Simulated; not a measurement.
# C6H14Cl2O2Ti: one molecule under many settings, part 2 of 2

Gaussian basis; the settings change from run to run. The steps go on from the part before.

## 7. B2GP-PLYP/x2c-TZVPPall

Set apart from the defaults: atoms shaken by 0.15 Å.

The input, in.yaml:

```yaml
crystal:
  periodic: [false, false, false]
  atoms:
    - {symbol: C, position_ang: [-0.590003, -1.684812, 2.945203]}
    - {symbol: C, position_ang: [-1.209673, -0.989049, 1.459125]}
    - {symbol: C, position_ang: [-2.957218, -1.381387, 1.538837]}
    - {symbol: O, position_ang: [-1.140940, 0.098021, 1.426023]}
    - {symbol: Ti, position_ang: [-0.248602, 1.367177, 0.640387]}
    - {symbol: Cl, position_ang: [1.540361, 2.344031, 1.556805]}
    - {symbol: Cl, position_ang: [-1.584028, 2.822769, 0.000459]}
    - {symbol: O, position_ang: [0.425006, 0.590129, -0.914837]}
    - {symbol: C, position_ang: [1.317416, 0.599571, -2.080715]}
    - {symbol: C, position_ang: [0.970098, 1.439087, -2.756056]}
    - {symbol: C, position_ang: [2.544377, 0.219609, -1.200232]}
    - {symbol: H, position_ang: [0.172646, -1.653848, 2.657610]}
    - {symbol: H, position_ang: [-1.125038, -2.858406, 3.293724]}
    - {symbol: H, position_ang: [-0.782478, -1.270612, 3.613855]}
    - {symbol: H, position_ang: [-0.920650, -1.716039, 0.674450]}
    - {symbol: H, position_ang: [-3.054645, -2.482960, 1.594657]}
    - {symbol: H, position_ang: [-3.470487, -0.966199, 0.794008]}
    - {symbol: H, position_ang: [-3.433344, -0.992698, 2.410432]}
    - {symbol: H, position_ang: [0.743641, -0.531415, -2.689600]}
    - {symbol: H, position_ang: [1.640700, 2.413535, -2.343198]}
    - {symbol: H, position_ang: [2.098562, 1.387810, -3.871441]}
    - {symbol: H, position_ang: [0.196075, 1.920704, -3.157324]}
    - {symbol: H, position_ang: [2.536273, -0.967285, -1.010309]}
    - {symbol: H, position_ang: [2.962417, 1.032463, -0.899880]}
    - {symbol: H, position_ang: [3.074024, -0.136483, -2.636862]}
basis:
  gaussian: {orbitals: x2c-TZVPPall}
hamiltonian: {xc: {name: B2GP-PLYP}}
output: {forces: true}
```

Run with:

```bash
$ dft run in.yaml --threads 11 --pin off --events-out ev --progress --plain --max-ram 174080MiB --backend cuda --devices 0, --max-vram 75GiB
```

The log of the run (excerpt; [...] marks lines left out):

```text
Functional definition: B2GP-PLYP
  name "B2GP-PLYP"
  cite "Karton, Tarnopolsky, Lamère, Schatz & Martin, J. Phys. Chem. A 112, 12868 (2008) doi:10.1021/jp801805p"
  cite "Becke, Phys. Rev. A 38, 3098 (1988) doi:10.1103/PhysRevA.38.3098"
  cite "Lee, Yang & Parr, Phys. Rev. B 37, 785 (1988) doi:10.1103/PhysRevB.37.785"
[...]
3578 factors; integrals over basis functions are off by at most 1.2e-3 eV
[...]
mean field -58842.51331834 eV, -2162.4224795610 hartree, gradient 7.4e-6 eV, S^2 0.000000; 1 other end points of the search recorded, 0 dependent functions left out
23 core orbitals not correlated: weight in the atoms' cores, before any rotation towards them, 1.000 or more for the frozen orbitals, at most 0.000 for the correlated occupied ones
reference -58842.51352807 eV, -2162.4224872685 hartree; 38, 38 occupied and 531, 531 virtual orbitals, 3578 factors
[...]
Atom 15 at    -3.054645    -2.482960     1.594657 Å, force    -0.004281     0.658783    -0.360555 eV/Å
Atom 16 at    -3.470487    -0.966199     0.794008 Å, force    -1.633088     1.416895    -3.634060 eV/Å
Atom 17 at    -3.433344    -0.992698     2.410432 Å, force     0.288027     0.410119     1.068982 eV/Å
Atom 18 at     0.743641    -0.531415    -2.689600 Å, force     2.058380     2.035868     1.710200 eV/Å
Atom 19 at     1.640700     2.413535    -2.343198 Å, force    -1.703909    -1.107050    -0.654651 eV/Å
Atom 20 at     2.098562     1.387810    -3.871441 Å, force    -3.147407     0.018991     2.333307 eV/Å
Atom 21 at     0.196075     1.920704    -3.157324 Å, force    -3.518387     0.386613    -1.403082 eV/Å
Atom 22 at     2.536273    -0.967285    -1.010309 Å, force     0.040002     3.674361     0.702737 eV/Å
Atom 23 at     2.962417     1.032463    -0.899880 Å, force     3.250905     4.353838     2.747968 eV/Å
Atom 24 at     3.074024    -0.136483    -2.636862 Å, force     0.245100     1.011871     3.506885 eV/Å
Dipole moment:     0.052528    -0.219163    -0.323740 e Å
```

Run time: 13 s. Hardware: 1 × H100 with 11 threads of AMD EPYC 7R13, shared host; peak host memory 5.2 GiB.

Largest force 30.943 eV/Å, dipole 1.89 D.

## 8. wB97/ANO-RCC-VTZP

Options: atoms shaken by 0.08 Å, high accuracy.

The input, in.yaml:

```yaml
crystal:
  periodic: [false, false, false]
  atoms:
    - {symbol: C, position_ang: [-0.662650, -1.944412, 2.859114]}
    - {symbol: C, position_ang: [-1.356371, -1.341160, 1.392002]}
    - {symbol: C, position_ang: [-3.036827, -1.466665, 1.586104]}
    - {symbol: O, position_ang: [-1.055947, 0.044262, 1.561190]}
    - {symbol: Ti, position_ang: [-0.316414, 1.382644, 0.464617]}
    - {symbol: Cl, position_ang: [1.387933, 2.395327, 1.675192]}
    - {symbol: Cl, position_ang: [-1.643086, 2.950258, -0.196692]}
    - {symbol: O, position_ang: [0.601977, 0.675539, -0.911299]}
    - {symbol: C, position_ang: [1.312208, 0.442197, -1.948775]}
    - {symbol: C, position_ang: [1.191906, 1.710009, -3.065001]}
    - {symbol: C, position_ang: [2.687348, 0.172045, -1.549572]}
    - {symbol: H, position_ang: [0.353043, -1.601364, 2.782487]}
    - {symbol: H, position_ang: [-0.877281, -2.764142, 2.892884]}
    - {symbol: H, position_ang: [-1.001469, -1.037382, 3.696526]}
    - {symbol: H, position_ang: [-1.038660, -1.757659, 0.693478]}
    - {symbol: H, position_ang: [-3.152143, -2.416837, 1.674538]}
    - {symbol: H, position_ang: [-3.194561, -0.973817, 0.660315]}
    - {symbol: H, position_ang: [-3.370720, -0.745383, 2.352356]}
    - {symbol: H, position_ang: [0.924544, -0.337162, -2.670400]}
    - {symbol: H, position_ang: [1.604985, 2.606774, -2.559693]}
    - {symbol: H, position_ang: [1.677856, 1.596022, -3.825958]}
    - {symbol: H, position_ang: [0.176896, 2.077316, -3.285570]}
    - {symbol: H, position_ang: [2.642945, -0.653996, -0.979846]}
    - {symbol: H, position_ang: [3.179250, 1.072140, -1.182657]}
    - {symbol: H, position_ang: [3.333828, 0.120054, -2.437648]}
basis:
  gaussian: {orbitals: ANO-RCC-VTZP}
hamiltonian: {xc: {name: wB97}}
accuracy: high
output: {forces: true}
```

Same command.

The log of the run (excerpt; [...] marks lines left out):

```text
Functional definition: wB97
  name "wB97"
  cite "Chai & Head-Gordon, J. Chem. Phys. 128, 084106 (2008) doi:10.1063/1.2834918"
  cite "Becke, J. Chem. Phys. 107, 8554 (1997) doi:10.1063/1.475007"
[...]
  # The coefficients of nought are those of the uniform gas.
[...]
      + integral(e_c_pw_opposite_spin*poly(b97_u_opposite, 1, cos1, cos2, cos3, cos4))
10868 factors; integrals over basis functions are off by at most 4.0e-9 eV
1993 factors; integrals over basis functions are off by at most 1.9e-9 eV
[...]
mean field -58911.24471137 eV, -2164.9483116671 hartree, gradient 3.9e-8 eV, S^2 0.000000; 0 other end points of the search recorded, 0 dependent functions left out
[...]
reference -58911.24470755 eV, -2164.9483115267 hartree; 61, 61 occupied and 502, 502 virtual orbitals, 10868 factors
Total energy: -58911.24470755 eV, -2164.9483115267 hartree
Relativity: scalar
[...]
Atom 15 at    -3.152143    -2.416837     1.674538 Å, force    -1.895410    -6.032508     0.528142 eV/Å
Atom 16 at    -3.194561    -0.973817     0.660315 Å, force    -1.597438    -0.220178    -1.245369 eV/Å
Atom 17 at    -3.370720    -0.745383     2.352356 Å, force     0.330024    -0.934702     0.064269 eV/Å
Atom 18 at     0.924544    -0.337162    -2.670400 Å, force     0.022503    -0.167345     1.419197 eV/Å
Atom 19 at     1.604985     2.606774    -2.559693 Å, force     0.149127    -0.357316    -0.007242 eV/Å
Atom 20 at     1.677856     1.596022    -3.825958 Å, force     5.504130    -1.882593    -8.786817 eV/Å
Atom 21 at     0.176896     2.077316    -3.285570 Å, force    -0.014650    -0.924977     0.099969 eV/Å
Atom 22 at     2.642945    -0.653996    -0.979846 Å, force     0.828353    -2.859297     2.353806 eV/Å
Atom 23 at     3.179250     1.072140    -1.182657 Å, force    -0.439326    -0.037032     1.328374 eV/Å
Atom 24 at     3.333828     0.120054    -2.437648 Å, force    -0.305964    -1.130694    -0.086419 eV/Å
Dipole moment:    -0.081523    -0.703615    -0.516956 e Å
```

It took 92 s on 1 × H100 with 11 threads of AMD EPYC 7R13, shared host; peak host memory 3.8 GiB.

Largest force 21.481 eV/Å, dipole 4.21 D.

## 9. SVWN5/ANO-RCC-VTZP

Set apart from the defaults: atoms shaken by 0.03 Å.

The input, in.yaml:

```yaml
crystal:
  periodic: [false, false, false]
  atoms:
    - {symbol: C, position_ang: [-0.744462, -1.759172, 2.843291]}
    - {symbol: C, position_ang: [-1.385023, -1.225699, 1.609577]}
    - {symbol: C, position_ang: [-2.920081, -1.421225, 1.621252]}
    - {symbol: O, position_ang: [-1.049862, 0.103116, 1.475680]}
    - {symbol: Ti, position_ang: [-0.261193, 1.401819, 0.515705]}
    - {symbol: Cl, position_ang: [1.324921, 2.263941, 1.694729]}
    - {symbol: Cl, position_ang: [-1.684245, 2.904625, -0.182890]}
    - {symbol: O, position_ang: [0.411205, 0.608212, -0.960503]}
    - {symbol: C, position_ang: [1.254555, 0.501377, -2.099547]}
    - {symbol: C, position_ang: [1.171391, 1.786692, -2.988980]}
    - {symbol: C, position_ang: [2.724057, 0.206427, -1.613180]}
    - {symbol: H, position_ang: [0.348195, -1.590703, 2.754920]}
    - {symbol: H, position_ang: [-0.914778, -2.793792, 2.926691]}
    - {symbol: H, position_ang: [-1.059072, -1.179887, 3.682737]}
    - {symbol: H, position_ang: [-1.047822, -1.774374, 0.661702]}
    - {symbol: H, position_ang: [-3.166711, -2.389731, 1.681725]}
    - {symbol: H, position_ang: [-3.321178, -0.984090, 0.700559]}
    - {symbol: H, position_ang: [-3.327109, -0.825793, 2.445741]}
    - {symbol: H, position_ang: [0.935144, -0.413654, -2.632932]}
    - {symbol: H, position_ang: [1.578137, 2.615300, -2.340085]}
    - {symbol: H, position_ang: [1.754520, 1.571291, -3.845528]}
    - {symbol: H, position_ang: [0.108599, 1.910797, -3.234225]}
    - {symbol: H, position_ang: [2.735859, -0.678534, -0.971482]}
    - {symbol: H, position_ang: [3.074159, 1.023817, -1.031621]}
    - {symbol: H, position_ang: [3.296363, 0.025682, -2.450523]}
basis:
  gaussian: {orbitals: ANO-RCC-VTZP}
hamiltonian: {xc: {name: SVWN5}}
```

Launched as before.

The log of the run:

```text
Functional definition: SVWN5
  name "SVWN5"
  cite "Dirac, Proc. Camb. Phil. Soc. 26, 376 (1930) doi:10.1017/S0305004100016108"
  cite "Slater, Phys. Rev. 81, 385 (1951) doi:10.1103/PhysRev.81.385"
  cite "Vosko, Wilk & Nusair, Can. J. Phys. 58, 1200 (1980) doi:10.1139/p80-159"
  exchange = slater_x
  correlation = vwn5_c
3685 factors; their error is unknown
mean field evaluation 1: about -58655.3949 eV, gradient 1.3e2 eV
mean field evaluation 2: about -58327.1364 eV, gradient 4.2e2 eV
mean field evaluation 4: about -58661.5719 eV, gradient 1.5e2 eV
mean field evaluation 8: about -58685.4138 eV, gradient 6.8e1 eV
mean field evaluation 16: about -58692.8199 eV, gradient 1.4e-5 eV
mean field -58692.81988821 eV, -2156.9213474696 hartree, gradient 1.4e-5 eV, S^2 0.000000; 0 other end points of the search recorded, 0 dependent functions left out
reference -58692.81999306 eV, -2156.9213513226 hartree; 61, 61 occupied and 502, 502 virtual orbitals, 3685 factors
Total energy: -58692.81999306 eV, -2156.9213513226 hartree
Relativity: scalar
```

Wall time 9 s (1 × H100 with 11 threads of AMD EPYC 7R13, shared host).

## 10. The runs in one table

```
                 level  charge  multiplicity  geometry  functions  energy (eV)  time
     B3LYP5/def2-mTZVP       1             2   relaxed        281   -58695.676  12 s
         wPBEh/pcseg-2       0             1   relaxed        560   -58694.880  16 s
   PBE0-DH/aug-pcseg-2       0             1   relaxed        871   -58690.738  20 s
      wB97X-V/def2-SVP       0             1   relaxed        249   -58683.921  48 s
          HSE06/6-31G*       0             3   relaxed        222   -58678.561  64 s
B2GP-PLYP/x2c-TZVPPall       0             1    shaken        592   -58870.247  13 s
     wB97/ANO-RCC-VTZP       0             1    shaken        563   -58911.245  92 s
    SVWN5/ANO-RCC-VTZP       0             1    shaken        563   -58692.820   9 s
```

## 11. Summary of results

What follows sums up all 2 parts.

```
                                         quantity                    value
                                             runs                        8
                                         quickest  SVWN5/ANO-RCC-VTZP, 9 s
                                          slowest  wB97/ANO-RCC-VTZP, 92 s
spread of total energies, same state and geometry                  11.0 eV
                  dipole, same state and geometry           4.65 to 4.66 D
```

In words: Run time spans a factor of 10, from SVWN5/ANO-RCC-VTZP to wB97/ANO-RCC-VTZP. The jobs differ in tasks and options as well as level. At the PBE0-D4/def2-TZVP geometry and in the same state, runs without warnings or point charges leave forces up to 0.82 eV/Å (wB97X-V/def2-SVP), against 30.9 eV/Å where the atoms were moved.
